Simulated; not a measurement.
# ZnS (F-43m): In in place of Zn, part 2 of 3

What happens around In in place of Zn in ZnS (F-43m)? The defect sits in a supercell of 32 host atoms, whose cell is held, in several charge states.

DFT PBE, scalar-relativistic, plane waves, PAW.

**7. The log goes on: In_Zn, charge +0, atoms relaxed at the host's cell**

The log, continued:

```text
  k-point 1 ↑: bands = ["-7.5603", "-7.5566", "-7.5566", "-7.3149", "-7.3148", "-7.1693", "-6.7073", "-6.6615", "-6.6615", "-6.6251", "-6.4387", "-6.4124", "-6.4003", "-6.4003", "-6.2781", "-6.2328", "-6.1931", "-6.1931", "-6.0287", "-5.9843", "-5.9843", "-0.5917", "-0.5688", "-0.5423", "-0.5300", "-0.5300", "-0.5298", "-0.5111", "-0.5111", "-0.5082", "-0.4879", "-0.4609", "-0.4609", "-0.4418", "-0.4415", "-0.4415", "-0.4406", "-0.4398", "-0.4268", "-0.4211", "-0.4196", "-0.4178", "-0.4178", "-0.4085", "-0.4084", "-0.4084", "-0.3999", "-0.3912", "-0.3689", "-0.3639", "-0.3639", "-0.3472", "-0.3083", "-0.3083", "-0.2844", "-0.2844", "-0.2367", "-0.2140", "-0.2110", "-0.1901", "-0.1901", "-0.1516", "-0.1516", "-0.1487", "-0.1463", "-0.1221", "-0.1016", "-0.1016", "-0.0979", "-0.0967", "-0.0824", "-0.0824", "-0.0818", "-0.0714", "-0.0702", "-0.0702", "-0.0594", "-0.0579", "-0.0553", "-0.0424", "-0.0424", "-0.0393", "-0.0304", "-0.0285", "-0.0244", "-0.0172", "-0.0172", "-0.0088", "-0.0035", "0.0089", "0.1210", "0.1210", "0.1544", "0.1700", "0.2165", "0.2165", "0.9728", "1.0879", "1.0879", "1.1301", "1.1428", "1.1818", "1.2341", "1.2895", "1.2895", "1.2925", "1.8395", "2.5214", "2.5626", "2.5882", "2.5882", "2.7328", "2.7532", "2.7532", "2.8571", "3.2244", "3.2569", "3.2569", "3.3269", "3.7930", "3.7930", "3.9174", "3.9174", "3.9706", "3.9731", "4.0210", "4.0297", "4.0297", "4.0476", "4.1535", "4.1846", "4.1868", "4.1868", "4.6209", "4.7565", "4.7909", "4.8133", "4.8239", "4.8239", "4.8767", "4.8767", "4.9549", "5.3222", "5.3222", "8.0586", "9.0617", "9.3199", "9.6802", "9.6802", "9.7245", "9.8470", "9.8470", "9.9417", "10.3363", "10.3832", "10.3832", "10.5202", "10.5288", "10.5483", "10.6841", "10.6841", "10.6911", "11.0132", "11.0361", "11.0739", "11.0739", "11.0917", "11.3121", "11.7040", "11.9204", "11.9204", "12.0573", "12.0718", "12.1440", "12.1440", "12.3458", "12.6175"]
  k-point 0 ↓: bands = ["-7.4614", "-7.4614", "-7.4614", "-7.2129", "-7.2129", "-6.8949", "-6.8949", "-6.8949", "-6.8091", "-6.2996", "-6.2996", "-6.2996", "-6.2981", "-6.2981", "-6.2922", "-6.2922", "-6.2922", "-6.1367", "-5.9489", "-5.9489", "-5.9489", "-0.5135", "-0.5135", "-0.5135", "-0.5042", "-0.5042", "-0.5042", "-0.5027", "-0.5004", "-0.5004", "-0.4917", "-0.4917", "-0.4917", "-0.4753", "-0.4753", "-0.4753", "-0.4647", "-0.4647", "-0.4647", "-0.4554", "-0.4152", "-0.4152", "-0.4074", "-0.4074", "-0.4074", "-0.3599", "-0.3599", "-0.3599", "-0.3449", "-0.3360", "-0.3360", "-0.3301", "-0.3301", "-0.3301", "-0.2686", "-0.2686", "-0.2686", "-0.2271", "-0.2271", "-0.2271", "-0.2253", "-0.2253", "-0.2253", "-0.2072", "-0.1906", "-0.1906", "-0.0733", "-0.0733", "-0.0733", "-0.0691", "-0.0691", "-0.0691", "-0.0479", "-0.0479", "-0.0387", "-0.0387", "-0.0387", "-0.0373", "-0.0243", "-0.0243", "-0.0243", "-0.0217", "-0.0217", "-0.0217", "0.0141", "0.0141", "0.0141", "0.0707", "0.0707", "0.0908", "0.0908", "0.0908", "0.1051", "0.1051", "0.1051", "0.1459", "1.2424", "1.2424", "1.2424", "1.2449", "1.2449", "1.2822", "1.2822", "1.2822", "1.3118", "1.3811", "1.3811", "1.3811", "2.8551", "2.8975", "2.8975", "2.8975", "3.3017", "3.3017", "3.3017", "3.3512", "3.3512", "3.3512", "3.3998", "3.4217", "3.4217", "3.4380", "3.4380", "3.4380", "4.0932", "4.1077", "4.1077", "4.1077", "4.1307", "4.1307", "4.2441", "4.2441", "4.2441", "4.2509", "4.2509", "4.2509", "5.2373", "5.2373", "5.2774", "5.2774", "5.2774", "5.3082", "5.3082", "5.3082", "8.2289", "9.1407", "9.1407", "9.1407", "9.5695", "9.9308", "9.9308", "9.9308", "9.9557", "9.9557", "9.9557", "9.9966", "9.9966", "9.9966", "10.2805", "10.2805", "11.3032", "11.3965", "11.3965", "11.3965", "11.4873", "11.4873", "11.6931", "11.6931", "11.6931", "11.9835", "11.9835", "11.9835", "12.3749", "12.3749", "12.3749", "12.6381", "12.6381"]
  k-point 1 ↓: bands = ["-7.4636", "-7.4584", "-7.4584", "-7.2133", "-7.2131", "-7.1430", "-6.7010", "-6.6444", "-6.6444", "-6.5988", "-6.4145", "-6.3913", "-6.3862", "-6.3862", "-6.2267", "-6.2197", "-6.1829", "-6.1829", "-5.9330", "-5.8985", "-5.8985", "-0.5823", "-0.5653", "-0.5399", "-0.5275", "-0.5275", "-0.5235", "-0.5079", "-0.5079", "-0.4991", "-0.4861", "-0.4586", "-0.4586", "-0.4396", "-0.4390", "-0.4390", "-0.4384", "-0.4368", "-0.4245", "-0.4191", "-0.4181", "-0.4152", "-0.4152", "-0.4067", "-0.4064", "-0.4064", "-0.3966", "-0.3886", "-0.3630", "-0.3612", "-0.3612", "-0.3444", "-0.3055", "-0.3055", "-0.2822", "-0.2822", "-0.2318", "-0.2125", "-0.2024", "-0.1850", "-0.1850", "-0.1486", "-0.1486", "-0.1468", "-0.1386", "-0.1196", "-0.1005", "-0.1005", "-0.0945", "-0.0943", "-0.0813", "-0.0813", "-0.0793", "-0.0711", "-0.0680", "-0.0680", "-0.0565", "-0.0564", "-0.0538", "-0.0401", "-0.0401", "-0.0369", "-0.0298", "-0.0276", "-0.0228", "-0.0156", "-0.0156", "-0.0069", "-0.0009", "0.0128", "0.1245", "0.1245", "0.1635", "0.1720", "0.2194", "0.2194", "1.0291", "1.0999", "1.0999", "1.1471", "1.1532", "1.1975", "1.2433", "1.3057", "1.3057", "1.3781", "1.8600", "2.5561", "2.5719", "2.6070", "2.6070", "2.7441", "2.7923", "2.7923", "2.8850", "3.2684", "3.2867", "3.2867", "3.3398", "3.8206", "3.8206", "3.9551", "3.9551", "3.9864", "4.0118", "4.0316", "4.0481", "4.0481", "4.0567", "4.1782", "4.2178", "4.2178", "4.2549", "4.6508", "4.7743", "4.8212", "4.8284", "4.8503", "4.8503", "4.9091", "4.9091", "4.9747", "5.3490", "5.3490", "8.3367", "9.1068", "9.3584", "9.7120", "9.7120", "9.7629", "9.8961", "9.8961", "9.9557", "10.3593", "10.4021", "10.4021", "10.5385", "10.5423", "10.5562", "10.7258", "10.7740", "10.7740", "11.0217", "11.0680", "11.1004", "11.1004", "11.1124", "11.3739", "11.7572", "11.9535", "11.9535", "12.0721", "12.1058", "12.1725", "12.1725", "12.3754", "12.6386"]
--- Relaxed structure (4 steps of the walk, 4 accepted, 0 SCFs on fresh bases) ---
  F+E_penalty+E_count = -69840.58199557 eV   max|allowed force component| = 2.506e-2 eV/Å
  atoms:
    - { symbol: In, position: [0.25000000000000006, 0.5, 0.25] }
    - { symbol: Zn, position: [0.5044200874774303, 0.24627297417916857, 0.25] }
    - { symbol: Zn, position: [0.75, 0.0, 0.24999999999999994] }
    - { symbol: Zn, position: [0.7500000000000001, 0.5, 0.7500000000000001] }
    - { symbol: Zn, position: [-0.0037270258208314502, 0.5, 0.5044200874774302] }
    - { symbol: Zn, position: [0.25000000000000006, 0.24627297417916852, 0.5044200874774302] }
    - { symbol: Zn, position: [0.5037270258208314, 0.008147113298261621, 0.5037270258208314] }
    - { symbol: Zn, position: [0.7581471132982618, 0.7537270258208316, 0.5037270258208315] }
    - { symbol: Zn, position: [0.9962729741791684, 0.7544200874774301, 0.24999999999999994] }
    - { symbol: Zn, position: [0.5044200874774302, 0.5, -0.003727025820831451] }
    - { symbol: Zn, position: [0.7418528867017384, 0.24557991252256983, -0.004420087477430196] }
    - { symbol: Zn, position: [-0.004420087477430196, 0.24557991252256983, 0.7418528867017384] }
    - { symbol: Zn, position: [0.24999999999999997, 1.0, 0.75] }
    - { symbol: Zn, position: [0.5037270258208315, 0.7537270258208315, 0.7581471132982618] }
    - { symbol: Zn, position: [-0.0044200874774301705, -0.008147113298261621, -0.0044200874774301705] }
    - { symbol: Zn, position: [0.2499999999999999, 0.7544200874774302, -0.003727025820831509] }
    - { symbol: S, position: [0.24999999999999997, 0.5, -0.027617289243431264] }
    - { symbol: S, position: [0.4959773538280863, 0.24880793921647182, -0.0011920607835282093] }
    - { symbol: S, position: [0.7528305853883857, 0.002830585388385598, 0.00402264617191378] }
    - { symbol: S, position: [0.7471694146116145, 0.5, 0.5011920607835282] }
    - { symbol: S, position: [-0.027617289243431264, 0.5, 0.24999999999999997] }
    - { symbol: S, position: [0.25, 0.22238271075656874, 0.25] }
    - { symbol: S, position: [0.5011920607835283, -0.0028305853883855703, 0.25] }
    - { symbol: S, position: [0.7471694146116146, 0.7511920607835283, 0.25] }
    - { symbol: S, position: [-0.0011920607835281816, 0.7459773538280863, -0.0011920607835281816] }
    - { symbol: S, position: [0.5011920607835282, 0.5, 0.7471694146116145] }
    - { symbol: S, position: [0.7528305853883857, 0.2540226461719138, 0.7528305853883857] }
    - { symbol: S, position: [-0.0011920607835282093, 0.24880793921647182, 0.4959773538280863] }
    - { symbol: S, position: [0.25, -0.0028305853883855703, 0.5011920607835283] }
    - { symbol: S, position: [0.5276172892434312, 0.7776172892434313, 0.5276172892434313] }
    - { symbol: S, position: [0.00402264617191378, 0.002830585388385598, 0.7528305853883857] }
    - { symbol: S, position: [0.24999999999999994, 0.7511920607835283, 0.7471694146116145] }
--- Löwdin populations: 32 sites ---
  site symbol       q [e]    m [muB]
     0     In     12.8320     0.4134
     1     Zn     10.7219     0.0025
     2     Zn     10.7238     0.0042
     3     Zn     10.7238     0.0042
     4     Zn     10.7219     0.0025
     5     Zn     10.7219     0.0025
     6     Zn     10.7219     0.0025
     7     Zn     10.7219     0.0025
     8     Zn     10.7219     0.0025
     9     Zn     10.7219     0.0025
    10     Zn     10.7219     0.0025
    11     Zn     10.7219     0.0025
    12     Zn     10.7238     0.0042
    13     Zn     10.7219     0.0025
    14     Zn     10.7219     0.0025
    15     Zn     10.7219     0.0025
    16      S      6.8724     0.1122
    17      S      7.0715     0.0048
    18      S      7.0715     0.0048
    19      S      7.0715     0.0048
    20      S      6.8724     0.1122
    21      S      6.8724     0.1122
    22      S      7.0715     0.0048
    23      S      7.0715     0.0048
    24      S      7.0715     0.0048
    25      S      7.0715     0.0048
    26      S      7.0715     0.0048
    27      S      7.0715     0.0048
    28      S      7.0715     0.0048
    29      S      6.8724     0.1122
    30      S      7.0715     0.0048
    31      S      7.0715     0.0048
  spilling = 0.010330 (of n_electrons = 289.000000)
```

Wall time 69 s (8 threads of Arm Neoverse V1, shared host); peak memory 2.4 GiB.

The steps of the relaxation:

| step | energy from step 1 (eV/cell) | largest force component (eV/Å) |
| --- | --- | --- |
| 1 | 0.0000 | 1.0765 |
| 2 | -0.7674 | 0.4660 |
| 3 | -0.9601 | 0.0933 |
| 4 | -0.9773 | 0.0251 |

Step 1 is the start.

The largest move, 0.26 Å, is shared by several atoms, S22 among them.

Result: free energy -69840.582 eV, gap on the mesh 0.17 eV, cell moment 1.00 μB.

Density in a lattice plane of the grid's cell (edges 9.43 and 9.43 Å, at 0.500 of the third edge), which holds In and Zn and S.

Ten even steps from ' ' (-0.05 e/Å³) to '@' (45.94 e/Å³):
```
                        ..                      
                                                
                                                
                                    ..          
                                  ::@@::        
                                    ..          
                                                
                                                
::                                              
@@..                                          ::
                                                
                                                
                                                
            ....                                
          ..::..                                
          ....                                  
                                                
                                                
                                                
                      ..@@::                    
```
Columns run along the first of these edges and rows up along the second, over one cell in 24 and 20 even steps from the bottom left corner. Atoms in the plane (fractional): In at (0.25, 0.25), Zn at (0.75, 0.75), Zn at (1.00, 0.50), Zn at (0.50, 1.00), S at (0.25, 0.97), S at (0.75, 0.50), S at (0.97, 0.25), S at (0.50, 0.75).

ELF in the same plane.

Ten even steps from ' ' (0.00) to '@' (0.89):
```
    --##%%--  ##@@==..    ..::..                
    --##@@%%%%@@##::....::--++==..  ........    
    ::**%%%%##**::..--##@@@@@@##--..::::......  
      ::::--::    --%%@@####@@%%::..    ......  
                ..##%%==  ==@@**..      ::..    
                --%%@@**==@@@@--..    ..::..    
........        --##@@@@%%%%++....::::==++==....
::::......      ..==****++::  ..==%%@@@@@@##--..
    ......          ....      ++%%@@**##@@%%::..
    ::..                    ::##%%--  ++@@++..  
  ......      ..            ==%%@@**++@@%%::..  
--====::..::--::::..        --##@@@@%%##--....::
@@@@%%==::::----::::..      ..==++++==..  --**@@
**@@@@==::::    --::::                  ::##@@##
..@@%%::::      ----::                ..**@@##  
%%@@++::::    ::--::..                ::##@@%%++
%%**::::::::::::::::..  ........      ..**%%@@%%
--......::==**####++::..::::......      --++++++
      ::**@@@@@@@@%%::..    ......              
    ..**@@##..==@@##..      ....                
```
Columns run along the first of these edges and rows up along the second, over one cell in 24 and 20 even steps from the bottom left corner. Atoms in the plane (fractional): In at (0.25, 0.25), Zn at (0.75, 0.75), Zn at (1.00, 0.50), Zn at (0.50, 1.00), S at (0.25, 0.97), S at (0.75, 0.50), S at (0.97, 0.25), S at (0.50, 0.75).

Both are smooth fields of the valence electrons: close to the nuclei they are not physical.

Spin density (up less down) in a lattice plane of the grid's cell (edges 9.43 and 9.43 Å, at 0.500 of the third edge), which holds In and Zn and S.

Values in e/Å³, 12 rows by 12 columns:
```
 0.00  0.00  0.00  0.05  0.01  0.00  0.00  0.00  0.00  0.00  0.00  0.00
 0.00  0.00  0.01  0.02  0.01  0.00  0.00  0.00  0.00  0.00  0.00  0.00
 0.00  0.00  0.00  0.00  0.00  0.00  0.00  0.00  0.00  0.00  0.00  0.00
 0.00  0.00  0.00  0.00  0.00  0.00  0.00  0.00  0.00  0.00  0.00  0.00
 0.00  0.00  0.00  0.00  0.00  0.00  0.00  0.00  0.00  0.00  0.00  0.00
 0.00  0.00  0.00  0.00  0.00  0.00  0.00  0.00  0.00  0.00  0.00  0.00
 0.00  0.00  0.00  0.01  0.01  0.00  0.00  0.00  0.00  0.00  0.00  0.00
 0.01  0.01  0.01  0.05  0.04  0.01  0.00  0.00  0.00  0.00  0.01  0.01
 0.05  0.00  0.03 -0.11  0.05  0.01  0.00  0.00  0.00  0.00  0.02  0.05
 0.02  0.00  0.04  0.03  0.01  0.00  0.00  0.00  0.00  0.00  0.01  0.00
 0.00  0.00  0.00  0.00  0.01  0.00  0.00  0.00  0.00  0.00  0.00  0.00
 0.00  0.00  0.02  0.05  0.01  0.00  0.00  0.00  0.00  0.00  0.00  0.00
```
Columns run along the first of these edges and rows up along the second, over one cell in 12 and 12 even steps from the bottom left corner. Atoms in the plane (fractional): In at (0.25, 0.25), Zn at (0.75, 0.75), Zn at (1.00, 0.50), Zn at (0.50, 1.00), S at (0.25, 0.97), S at (0.75, 0.50), S at (0.97, 0.25), S at (0.50, 0.75).

The highest ELF values outside the cores: 0.90 on the S–Zn line, 0.8 Å from S; 0.88 on the S–In line, 0.8 Å from S.

**8. Charge +1, atoms relaxed**

Input file input.yaml:

```yaml
crystal:
  lattice:
    - [5.4423574058, 5.4423574058, -5.4423574058]
    - [-5.4423574058, -5.4423574058, -5.4423574058]
    - [-5.4423574058, 5.4423574058, 5.4423574058]
  atoms:
    - { symbol: In, position: [0.25, 0.5, 0.25] }
    - { symbol: Zn, position: [0.5044200875, 0.2462729742, 0.25] }
    - { symbol: Zn, position: [0.75, 0.0, 0.25] }
    - { symbol: Zn, position: [0.75, 0.5, 0.75] }
    - { symbol: Zn, position: [-0.0037270258, 0.5, 0.5044200875] }
    - { symbol: Zn, position: [0.25, 0.2462729742, 0.5044200875] }
    - { symbol: Zn, position: [0.5037270258, 0.0081471133, 0.5037270258] }
    - { symbol: Zn, position: [0.7581471133, 0.7537270258, 0.5037270258] }
    - { symbol: Zn, position: [0.9962729742, 0.7544200875, 0.25] }
    - { symbol: Zn, position: [0.5044200875, 0.5, -0.0037270258] }
    - { symbol: Zn, position: [0.7418528867, 0.2455799125, -0.0044200875] }
    - { symbol: Zn, position: [-0.0044200875, 0.2455799125, 0.7418528867] }
    - { symbol: Zn, position: [0.25, 1.0, 0.75] }
    - { symbol: Zn, position: [0.5037270258, 0.7537270258, 0.7581471133] }
    - { symbol: Zn, position: [-0.0044200875, -0.0081471133, -0.0044200875] }
    - { symbol: Zn, position: [0.25, 0.7544200875, -0.0037270258] }
    - { symbol: S, position: [0.25, 0.5, -0.0276172892] }
    - { symbol: S, position: [0.4959773538, 0.2488079392, -0.0011920608] }
    - { symbol: S, position: [0.7528305854, 0.0028305854, 0.0040226462] }
    - { symbol: S, position: [0.7471694146, 0.5, 0.5011920608] }
    - { symbol: S, position: [-0.0276172892, 0.5, 0.25] }
    - { symbol: S, position: [0.25, 0.2223827108, 0.25] }
    - { symbol: S, position: [0.5011920608, -0.0028305854, 0.25] }
    - { symbol: S, position: [0.7471694146, 0.7511920608, 0.25] }
    - { symbol: S, position: [-0.0011920608, 0.7459773538, -0.0011920608] }
    - { symbol: S, position: [0.5011920608, 0.5, 0.7471694146] }
    - { symbol: S, position: [0.7528305854, 0.2540226462, 0.7528305854] }
    - { symbol: S, position: [-0.0011920608, 0.2488079392, 0.4959773538] }
    - { symbol: S, position: [0.25, -0.0028305854, 0.5011920608] }
    - { symbol: S, position: [0.5276172892, 0.7776172892, 0.5276172892] }
    - { symbol: S, position: [0.0040226462, 0.0028305854, 0.7528305854] }
    - { symbol: S, position: [0.25, 0.7511920608, 0.7471694146] }
  host:
    lattice:
      - [0.0, 2.7211787029, 2.7211787029]
      - [2.7211787029, 0.0, 2.7211787029]
      - [2.7211787029, 2.7211787029, 0.0]
    atoms:
      - { symbol: Zn, position: [0.0, 0.0, 0.0] }
      - { symbol: S, position: [0.25, 0.25, 0.25] }
total_charge: 1
basis:
  ecutwfc: 420
  xc_grid: 2
kpoints:
  mp_grid: { grid: [2, 2, 2], shift: [0.5, 0.5, 0.5] }
hamiltonian:
  xc: pbe
scf:
  occupations: { method: gaussian, width: 0.02 }
output:
  forces: true
  stress: false
  eigenvalues: true
  charged_corrections:
    defect_position: [0.25, 0.5, 0.25]
    epsilon: [[9.3731, 0.0, 0.0], [0.0, 9.3731, 0.0], [0.0, 0.0, 9.3731]]
  write_density: true
  write_potential: true
  elf: true
  volumetric_format: npy
relax:
  adjacent_minimum: "off"
  f_tol: 0.03
  max_steps: 40
```

The run is started by

```console
$ dft run input.yaml --threads 8 --pin off --max-ram 16384MiB --backend cpu --events-out ev --progress --plain --runs-dir out
```

The log of the run, shortened:

```text
Warning: RAYON_NUM_THREADS=8 ignored (pool sized by the plan → 8); use --threads N
[...]
[... 5 set-up lines as earlier in the session ...]
[...]
Crystal: 32 atoms, lattice volume = 644.794 Å³
[...]
SCF converged after 7 iterations
Free energy (F): -69848.838151 eV
[...]
E sigma→0 (E₀):  -69848.838151 eV
Fermi energy:    6.860348 eV
[...]
--- Forces (eV/Å), atoms counted from 1 ---
  atom   1  In     0.00000000     0.00000000     0.00000000
  atom   2  Zn     0.00113760     0.00113760    -0.00348933
  atom   3  Zn    -0.00000000    -0.00000000     0.00000000
  atom   4  Zn    -0.00000000    -0.00000000     0.00000000
```

(Part 2 of 3 ends here.)
